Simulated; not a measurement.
**MgCu4Sn: structure and electronic properties**

Aim: for MgCu4Sn, relax cell and atoms, see whether it has a gap, which orbitals make up the states near it and how charge is shared and compare with the cell as listed.

The COD entry's cell or inner coordinates are ideal or old and differ from later refinements, so a difference from it is no clean test against experiment.

Method: DFT r2SCAN, scalar-relativistic, plane waves, PAW.

### 1 The structure to begin with

Symmetry: F-43m, No. 216, cubic system. Conventional cell: a = 7.042 Å, b = 7.042 Å, c = 7.042 Å, α = 90.00°, β = 90.00°, γ = 90.00°. Mg (site symmetry -43m) is surrounded by 12 Cu at 2.92 Å and 4 Sn at 3.05 Å. Cu (site symmetry 3m) has 6 Cu at 2.49 Å and 3 Mg at 2.92 Å and 3 Sn at 2.92 Å in its first shell of neighbours. Sn (site symmetry -43m) has 12 Cu at 2.92 Å and 4 Mg at 3.05 Å in its first shell of neighbours.

As a file:

```cif
data_structure
_symmetry_space_group_name_H-M 'P 1'
_symmetry_Int_Tables_number 1
_cell_length_a 4.9794
_cell_length_b 4.9794
_cell_length_c 4.9794
_cell_angle_alpha 60.000
_cell_angle_beta 60.000
_cell_angle_gamma 60.000
_cell_volume 87.30
loop_
_atom_site_label
_atom_site_type_symbol
_atom_site_fract_x
_atom_site_fract_y
_atom_site_fract_z
_atom_site_occupancy
Mg1 Mg 0.75000 0.75000 0.75000 1
Cu1 Cu 0.37500 0.87500 0.37500 1
Cu2 Cu 0.37500 0.37500 0.87500 1
Cu3 Cu 0.37500 0.37500 0.37500 1
Cu4 Cu 0.87500 0.37500 0.37500 1
Sn1 Sn 0.00000 0.00000 0.00000 1
```

Source of the structure: the Crystallography Open Database.

### 2 A first look at the start

input.yaml

```yaml
crystal:
  lattice:
    - [0.0, 3.521, 3.521]
    - [3.521, 0.0, 3.521]
    - [3.521, 3.521, 0.0]
  atoms:
    - { symbol: Mg, position: [0.75, 0.75, 0.75] }
    - { symbol: Cu, position: [0.375, 0.875, 0.375] }
    - { symbol: Cu, position: [0.375, 0.375, 0.875] }
    - { symbol: Cu, position: [0.375, 0.375, 0.375] }
    - { symbol: Cu, position: [0.875, 0.375, 0.375] }
    - { symbol: Sn, position: [0.0, 0.0, 0.0] }
basis:
  ecutwfc: 500
kpoints:
  mp_grid: { grid: [4, 4, 4] }
hamiltonian:
  xc: r2scan
scf:
  occupations: { method: gaussian, width: 0.1 }
output:
  forces: true
  stress: true
  eigenvalues: true
```

On the command line:

```bash
$ dft run input.yaml --threads 1 --pin off --max-ram 2560MiB --backend cpu --events-out ev --progress --plain --runs-dir out
```

Standard output, shortened:

```text
Warning: RAYON_NUM_THREADS=1 ignored (pool sized by the plan → 1); use --threads N
[...]
Pseudopotentials: kind: paw
Pseudopotential: Mg, paw, valence charge 10, recommended cutoff 500 eV (meta_gga), Mg.paw
Pseudopotential: Cu, paw, valence charge 19, recommended cutoff 500 eV (meta_gga), Cu.paw
Pseudopotential: Sn, paw, valence charge 14, recommended cutoff 500 eV (meta_gga), Sn.paw
Functional definition: r2SCAN
[...]
Crystal: 6 atoms, lattice volume = 87.303 Å³
Basis set: ecut = 500 eV, 2229 PW (Γ), exchange–correlation on 160×160×160 points (64 copies of the dense FFT grid, shifted against one another)
Bands: 60, of which v1, the nominal top of the filled ones, is band 50 counted from 1 (49 counted from 0)
[...]
SCF converged after 8 iterations
Free energy (F): -34490.881508 eV
[...]
E sigma→0 (E₀):  -34490.878864 eV
Entropy (-TS):   -0.005289 eV (-0.882 meV/atom)
Fermi energy:    13.810085 eV
[...]
--- Forces (eV/Å), atoms counted from 1 ---
  atom   1  Mg    -0.00000000    -0.00000000    -0.00000000
  atom   2  Cu    -0.04599713     0.04599713    -0.04599713
  atom   3  Cu    -0.04599713    -0.04599713     0.04599713
  atom   4  Cu     0.04599713     0.04599713     0.04599713
  atom   5  Cu     0.04599713    -0.04599713    -0.04599713
  atom   6  Sn     0.00000000    -0.00000000     0.00000000
[...]
--- Stress (GPa, compression-positive) ---
       -2.393412      -0.000000      -0.000000
       -0.000000      -2.393412       0.000000
       -0.000000       0.000000      -2.393412
  P = ⅓ Tr σ = -2.3934 GPa (-23.934 kbar)
--- Band table (eV; the first three rows and the last of 8) ---
[...]
```

Wall time 6.6 s (1 thread of Oxide Virtual Turin-like (Zen 5), shared host); peak memory 0.65 GiB.

From the probe: pressure -2.4 GPa, largest force 0.08 eV/Å, gap on this mesh none (metal). The gap decides the next run's mesh: 10×10×10 points.

### 3 Relaxing cell and atoms

Changes to input.yaml since step 2:

```diff
@@ -15,3 +15,3 @@
 kpoints:
-  mp_grid: { grid: [4, 4, 4] }
+  mp_grid: { grid: [10, 10, 10] }
 hamiltonian:
@@ -24 +24,10 @@
   eigenvalues: true
+  write_density: true
+  write_potential: true
+  elf: true
+  volumetric_format: npy
+relax:
+  adjacent_minimum: "off"
+  f_tol: 0.005
+  max_steps: 80
+  cell: { stress_tol: 0.05 }
```

On the command line:

```bash
$ dft run input.yaml --threads 1 --pin off --max-ram 2560MiB --backend cpu --events-out ev --progress --plain --runs-dir out
```

Standard output:

```text
Warning: RAYON_NUM_THREADS=1 ignored (pool sized by the plan → 1); use --threads N
Engine: dft, x86_64-unknown-linux-gnu
[... 5 set-up lines as earlier in the session ...]
  parameter k0 = 0.174
  parameter k1 = 0.065
  parameter a1 = 4.9479
  exchange = r2scan_x(k0 = k0, k1 = k1, a1 = a1)
  correlation = r2scan_c
Crystal: 6 atoms, lattice volume = 87.303 Å³
Basis set: ecut = 500 eV, 2229 PW (Γ), exchange–correlation on 160×160×160 points (64 copies of the dense FFT grid, shifted against one another)
Bands: 60, of which v1, the nominal top of the filled ones, is band 50 counted from 1 (49 counted from 0)
Symmetry: 24 space group operations
Space group: F-43m (ITA 216), of the structure as read, at distance tolerance 4.4e-5 Å
k-points: 47 of 1000 (time reversal used)
Non-local potential: Mg, projectors of the file, l = 0: 3, l = 1: 2, l = 2: 1
Non-local potential: Cu, projectors of the file, l = 0: 3, l = 1: 2, l = 2: 3, l = 3: 1
Non-local potential: Sn, projectors of the file, l = 0: 2, l = 1: 2, l = 2: 2, l = 3: 2
PAW form: soft (Blöchl's): semilocal exchange-correlation on the pseudo side does not see the compensation charge
PAW frozen core: Mg, regenerated for the run's functional (the file was generated under x = pbe(κ = 0.804, μ = 0.2195149727645171), c = pbe(β = 0.06672455060314922))
PAW frozen core: Cu, regenerated for the run's functional (the file was generated under x = pbe(κ = 0.804, μ = 0.2195149727645171), c = pbe(β = 0.06672455060314922))
PAW frozen core: Sn, regenerated for the run's functional (the file was generated under x = pbe(κ = 0.804, μ = 0.2195149727645171), c = pbe(β = 0.06672455060314922))
PAW one-centre angular grid: Mg, 302 points (default); XC on 224 Gauss nodes
PAW one-centre angular grid: Cu, 590 points (default); XC on 160 Gauss nodes
PAW one-centre angular grid: Sn, 590 points (default); XC on 249 of its mesh's 2787 points in the sphere
Initial density: superposition of atomic densities (neutral atoms: chi_scale 0, normalization atom), corrected by the library's trained network
Initial wavefunctions: pseudopotential atomic-orbital guess
Functional: x = r2scan, c = r2scan; τ floored in thin density (d = 2e-4 eV/Å³)
SCF iter   1: F=—  HF=-34490.787079 eV  |F-HF|=—  |Δ(HF+E_count)|=         —  Δρ=3.57e-2  dr2=6.90e-1  dr2_τ=5.49e-3  ethr=1.77e-3  ⟨swp⟩=6.2  Hψ=10063  notcnv=0  defer=14
preconditioner: auto → Kerker (q_TF=auto, 2.791 Å⁻¹)  [metal: Δε(μ)=0.031 eV  Ē_g=12.261 eV  σ=0.100 eV  W_gap=0.17  n_scr=26 (ndim 8)  ℏωp=30.8 eV  f_vac=0.000  D(μ)=0.73/eV (n_scr^D=0)]
SCF iter   2: F=—  HF=-34490.757931 eV  |F-HF|=—  |Δ(HF+E_count)|=   2.91e-2  Δρ=1.55e-2  dr2=8.88e-2  dr2_τ=5.41e-3  ethr=6.90e-4  ⟨swp⟩=2.0  Hψ=4637  notcnv=0  defer=151
SCF iter   3: F=—  HF=-34490.703124 eV  |F-HF|=—  |Δ(HF+E_count)|=   5.48e-2  Δρ=8.11e-3  dr2=5.17e-2  dr2_τ=2.29e-4  ethr=8.88e-5  ⟨swp⟩=2.0  Hψ=5316  notcnv=0  defer=151
SCF iter   4: F=—  HF=-34490.692471 eV  |F-HF|=—  |Δ(HF+E_count)|=   1.07e-2  Δρ=1.43e-3  dr2=3.58e-3  dr2_τ=3.27e-5  ethr=5.17e-5  ⟨swp⟩=1.0  Hψ=3233  notcnv=0  defer=151
SCF iter   5: F=—  HF=-34490.693151 eV  |F-HF|=—  |Δ(HF+E_count)|=   6.80e-4  Δρ=6.89e-4  dr2=9.08e-4  dr2_τ=4.77e-6  ethr=3.58e-6  ⟨swp⟩=2.0  Hψ=3739  notcnv=0  defer=151
SCF iter   6: F=—  HF=-34490.693076 eV  |F-HF|=—  |Δ(HF+E_count)|=   7.53e-5  Δρ=5.08e-4  dr2=3.39e-4  dr2_τ=7.13e-7  ethr=9.08e-7  ⟨swp⟩=2.0  Hψ=4217  notcnv=0  defer=151
SCF iter   7: F=—  HF=-34490.693028 eV  |F-HF|=—  |Δ(HF+E_count)|=   4.84e-5  Δρ=8.93e-5  dr2=6.51e-6  dr2_τ=1.38e-7  ethr=3.39e-7  ⟨swp⟩=2.0  Hψ=4095  notcnv=0  defer=151
SCF iter   8: F=—  HF=-34490.693068 eV  |F-HF|=—  |Δ(HF+E_count)|=   4.07e-5  Δρ=2.31e-5  dr2=7.94e-7  dr2_τ=1.14e-8  ethr=6.51e-9  ⟨swp⟩=2.0  Hψ=4835  notcnv=0  defer=151
SCF iter   9: F=-34490.693068 eV  HF=-34490.693068 eV  |F-HF|=1.24e-8  |Δ(HF+E_count)|=   9.33e-8  Δρ=5.49e-6  dr2=3.71e-8  dr2_τ=1.24e-9  ethr=1.00e-10  ⟨swp⟩=11.5  Hψ=21370  notcnv=0
SCF 1 converged in 9 iterations: F = -34490.693068 eV  dr2 = 3.71e-8
relax step   1: F+E_penalty+E_count = -34490.69306822 eV  Δ(F+E_penalty+E_count) = +0.000e0 eV  max|allowed force component| = 7.250e-2 eV/Å  Δτ_max = 0.0000 Å  P = -2.472 GPa  Ω = 87.303 Å³  (9 SCF iters, dr2 threshold 1.00e-7 eV, accepted)
[... 15 lines left out ...]
relax step   2: F+E_penalty+E_count = -34490.70951716 eV  Δ(F+E_penalty+E_count) = -1.645e-2 eV  max|allowed force component| = 4.286e-2 eV/Å  Δτ_max = 0.0025 Å  P = -0.463 GPa  Ω = 85.706 Å³  energy of the carried Pulay correction = +6.243e-4 eV  (8 SCF iters, dr2 threshold 6.00e-7 eV, accepted)
[... 11 lines left out ...]
relax step   3: F+E_penalty+E_count = -34490.71061375 eV  Δ(F+E_penalty+E_count) = -1.097e-3 eV  max|allowed force component| = 1.131e-2 eV/Å  Δτ_max = 0.0024 Å  P = +0.049 GPa  Ω = 85.327 Å³  energy of the carried Pulay correction = +7.738e-4 eV  (6 SCF iters, dr2 threshold 5.36e-7 eV, accepted)
[... 11 lines left out ...]
relax step   4: F+E_penalty+E_count = -34490.71063974 eV  Δ(F+E_penalty+E_count) = -2.598e-5 eV  max|allowed force component| = 3.222e-4 eV/Å  Δτ_max = 0.0008 Å  P = +0.004 GPa  Ω = 85.361 Å³  energy of the carried Pulay correction = +7.603e-4 eV  (7 SCF iters, dr2 threshold 8.00e-9 eV, accepted)
[... 11 lines left out ...]
relax step   5: F+E_penalty+E_count = -34490.70993535 eV  Δ(F+E_penalty+E_count) = +7.044e-4 eV  max|allowed force component| = 3.073e-4 eV/Å  Δτ_max = 0.0000 Å  P = -0.006 GPa  Ω = 85.361 Å³  stress off target by 6.24e-3 GPa  SCF on the basis re-selected at this cell (its energy is not comparable with the rows above)  (7 SCF iters)
basis re-selected at this cell: Δ(F+E_penalty+E_count) = +7.044e-4 eV, ΔP = -0.010 GPa vs the last step (what re-selecting the basis moved, of the pressure what is left beyond the Pulay correction that the steps carried, after the strain that the cell walked since its last selection, with what the two solves' SCF thresholds leave and, on support functions, any second-order correction that the steps lacked; it is no measure of the basis error at this ecutwfc). This SCF's stress stands 6.24e-3 GPa from its target on what of the cell is left free (relax.cell.stress_tol is 5.00e-2 GPa) and its largest allowed force component is 3.07e-4 eV/Å (relax.f_tol is 5.00e-3 eV/Å): within both
SCF converged after 7 iterations
Free energy (F): -34490.709935 eV
Harris-Foulkes:  -34490.709935 eV  (|F-HF|=2.18e-11)
Internal energy: -34490.706570 eV  (E = F + TS)
E sigma→0 (E₀):  -34490.708253 eV
Entropy (-TS):   -0.003366 eV (-0.561 meV/atom)
Fermi energy:    14.477142 eV
--- Per-component energies (eV) ---
  E_band       = -2035.615001
  E_kinetic    = 1464.316207
  E_local      = -20846.581694  (includes V_loc(G=0)·N_el)
  E_nonlocal   = 1644.097734
  E_hartree    = 9339.494657
  E_xc         = -737.584778
  E_vxc        = -645.057961  (∫ρ·V_xc dr)
  E_paw        = -11171.523906  (= ΣΔE_a)
  E_vpaw       = -2377.308934  (= ΣTr[D̂ρ^β])
  E_aug_tail   = 0.000660  (compensation charges beyond the density's cutoff)
  E_vtau       = 45.929361  (kinetic-family band-sum trace: ∫τ·v_τ [+ j·A + Jᵃ·Aᵃ] dr)
  E_ewald      = -14182.430130
  E_core_change = -0.495320  (= ΣΔE_core)
  E_smearing   = -0.003366  (= −TS)
  E_closure    = 0.000000  (closes the sum)
  Σ components = -34490.709935   (vs F -34490.709935, Δ=0.00e0)
--- Forces (eV/Å), atoms counted from 1 ---
  atom   1  Mg    -0.00000000    -0.00000000    -0.00000000
  atom   2  Cu    -0.00030734     0.00030734    -0.00030734
  atom   3  Cu    -0.00030734    -0.00030734     0.00030734
  atom   4  Cu     0.00030734     0.00030734     0.00030734
  atom   5  Cu     0.00030734    -0.00030734    -0.00030734
  atom   6  Sn    -0.00000000    -0.00000000    -0.00000000
  max |Σ_I F_I| component: 6.20e-17 eV/Å
--- Stress (GPa, compression-positive) ---
       -0.006237      -0.000000      -0.000000
       -0.000000      -0.006237      -0.000000
       -0.000000      -0.000000      -0.006237
  P = ⅓ Tr σ = -0.0062 GPa (-0.062 kbar)
--- Band table (eV; the first three rows and the last of 47) ---
  k-point 0: bands = ["-102.0705", "-102.0555", "-102.0555", "-102.0555", "-64.4108", "-57.9538", "-57.9189", "-57.9189", "-57.9189", "-57.9081", "-57.9081", "-57.8620", "-57.8620", "-57.8620", "-57.8186", "-57.8186", "-57.8186", "-29.5141", "-29.5141", "-29.5141", "-7.6486", "-7.6486", "-7.6486", "-7.6401", "-7.6401", "3.5248", "8.8973", "9.9115", "9.9115", "9.9115", "10.0827", "10.0827", "10.0827", "10.6954", "10.6954", "12.0131", "12.0131", "12.0131", "12.1192", "12.1192", "12.1427", "12.1427", "12.1427", "12.9151", "12.9151", "12.9151", "13.2275", "13.4491", "13.4491", "13.4491", "15.4881", "16.6429", "16.6429", "16.6429", "17.3829", "17.3829", "19.7959", "20.1665", "20.1665", "20.1665"]
[... 3 lines left out ...]
--- Relaxed structure (4 steps of the walk, 4 accepted, 1 SCFs on fresh bases) ---
  F+E_penalty+E_count = -34490.70993535 eV   max|allowed force component| = 3.073e-4 eV/Å   (the final SCF, on the basis selected at the relaxed cell)
  cell:  # Å, volume = 85.3614 Å³
    - [-4.157430427659089e-34, 3.4947054785314755, 3.4947054785314755]
    - [3.4947054785314755, 4.091461113358227e-34, 3.4947054785314755]
    - [3.4947054785314755, 3.4947054785314755, 4.132399230428772e-35]
  atoms:
    - { symbol: Mg, position: [0.7499999999999999, 0.7499999999999999, 0.7499999999999999] }
    - { symbol: Cu, position: [0.3754749113891971, 0.8735752658324083, 0.3754749113891971] }
    - { symbol: Cu, position: [0.3754749113891971, 0.3754749113891971, 0.8735752658324083] }
    - { symbol: Cu, position: [0.3754749113891971, 0.3754749113891971, 0.3754749113891971] }
    - { symbol: Cu, position: [0.8735752658324083, 0.3754749113891971, 0.3754749113891971] }
    - { symbol: Sn, position: [-6.158490045359237e-20, -1.0264150075599515e-20, 3.0792450226796234e-20] }
```

Run time: 3.4 min. Hardware: 1 thread of Oxide Virtual Turin-like (Zen 5), shared host; peak memory 0.77 GiB.

The steps of the relaxation:

| step | energy from step 1 (eV/cell) | largest force component (eV/Å) | pressure (GPa) | volume (Å³) |
| --- | --- | --- | --- | --- |
| 1 | 0.0000 | 0.0725 | -2.47 | 87.30 |
| 2 | -0.0164 | 0.0429 | -0.46 | 85.71 |
| 3 | -0.0175 | 0.0113 | 0.05 | 85.33 |
| 4 | -0.0176 | 0.0003 | 0.00 | 85.36 |
| 5 | -0.0169 | 0.0003 | -0.01 | 85.36 |

Step 1 is the start. Step 5 repeats the geometry before it on a plane-wave basis chosen anew for that cell, so its energy need not be comparable with the rows above.

Lengths and angles in the start's conventional setting:

|  | before | after | change |
| --- | --- | --- | --- |
| a (Å) | 7.042 | 6.989 | -0.7 % |
| b (Å) | 7.042 | 6.989 | -0.7 % |
| c (Å) | 7.042 | 6.989 | -0.7 % |
| volume (Å³/atom) | 14.55 | 14.23 | -2.2 % |
| shortest distance (Å) | 2.490 | 2.462 | -1.1 % |
| space group (0.01 Å) | F-43m | F-43m | same |

Forces and stress were held to the start's 24 operations: a distortion of lower symmetry was not tested.

Axes a, b and c in the maps are those of this run's conventional cell (a, b, c = 6.989, 6.989, 6.989 Å).

Density in a lattice plane of the grid's cell (edges 6.99 and 6.99 Å, at 0.125 of the third edge), which holds Cu.

Values in e/Å³, 12 rows by 12 columns:
```
 0.45  0.31  0.21  0.48 14.04 14.54  0.53  0.20  0.16  0.13  0.16  0.29
 0.20  0.21  0.21  0.50 13.52 14.04  0.50  0.16  0.12  0.12  0.12  0.16
 0.20  0.48  0.50  0.31  0.50  0.48  0.20  0.13  0.12  0.20  0.12  0.13
 0.50 13.99 13.65  0.50  0.21  0.21  0.20  0.15  0.11  0.12  0.12  0.16
 0.53 14.56 13.99  0.48  0.21  0.31  0.45  0.29  0.15  0.13  0.16  0.20
 0.34  0.53  0.50  0.20  0.20  0.45  0.96  0.45  0.20  0.20  0.50  0.53
 0.53  0.20  0.16  0.13  0.16  0.29  0.45  0.31  0.21  0.48 14.04 14.54
 0.50  0.16  0.12  0.12  0.12  0.16  0.20  0.21  0.21  0.50 13.52 14.04
 0.20  0.13  0.12  0.20  0.12  0.13  0.20  0.48  0.50  0.31  0.50  0.48
 0.20  0.15  0.11  0.12  0.12  0.16  0.50 13.99 13.65  0.50  0.21  0.21
 0.45  0.29  0.15  0.13  0.16  0.20  0.53 14.56 13.99  0.48  0.21  0.31
 0.96  0.45  0.20  0.20  0.50  0.53  0.34  0.53  0.50  0.20  0.20  0.45
```
Columns run along the first of these edges and rows up along the second, over one cell in 12 and 12 even steps from the bottom left corner. Atoms in the plane (fractional): Cu at (0.12, 0.62), Cu at (0.62, 0.12), Cu at (0.38, 0.88), Cu at (0.88, 0.38).

ELF in the same plane.

Ten even steps from ' ' (0.05) to '@' (0.80):
```
------====::....::--::....------::----======----
------====::..::##@@##::..::======------======--
========--::..::##@@##::..::====::..  ..::======
----::::::::....::--::....::--::          ::====
::..........::..........::----::          ::----
....::--::....::::::::----====::          ::--::
..::##@@##::..::--==============::..  ..::====::
..::##@@##::..::====--------======------======::
....::--::....::====----------======----::------
::::........::--==------::------==--::........::
..------::----======----------====::....::--::..
..::======------======--------====::..::##@@##::
..::====::..  ..::==============--::..::##@@##::
..::--::          ::====----::::::::....::--::..
::----::          ::----::..........::..........
--====::          ::--::....::--::....::::::::--
========::..  ..::====::..::##@@##::..::--======
----======------======::..::##@@##::..::====----
------======----::------....::--::....::====----
::------==--::........::::::........::--==------
```
Columns run along the first of these edges and rows up along the second, over one cell in 24 and 20 even steps from the bottom left corner. Atoms in the plane (fractional): Cu at (0.12, 0.62), Cu at (0.62, 0.12), Cu at (0.38, 0.88), Cu at (0.88, 0.38).

Both are smooth fields of the valence electrons: close to the nuclei they are not physical.

(Continued in part 2 of 3.)
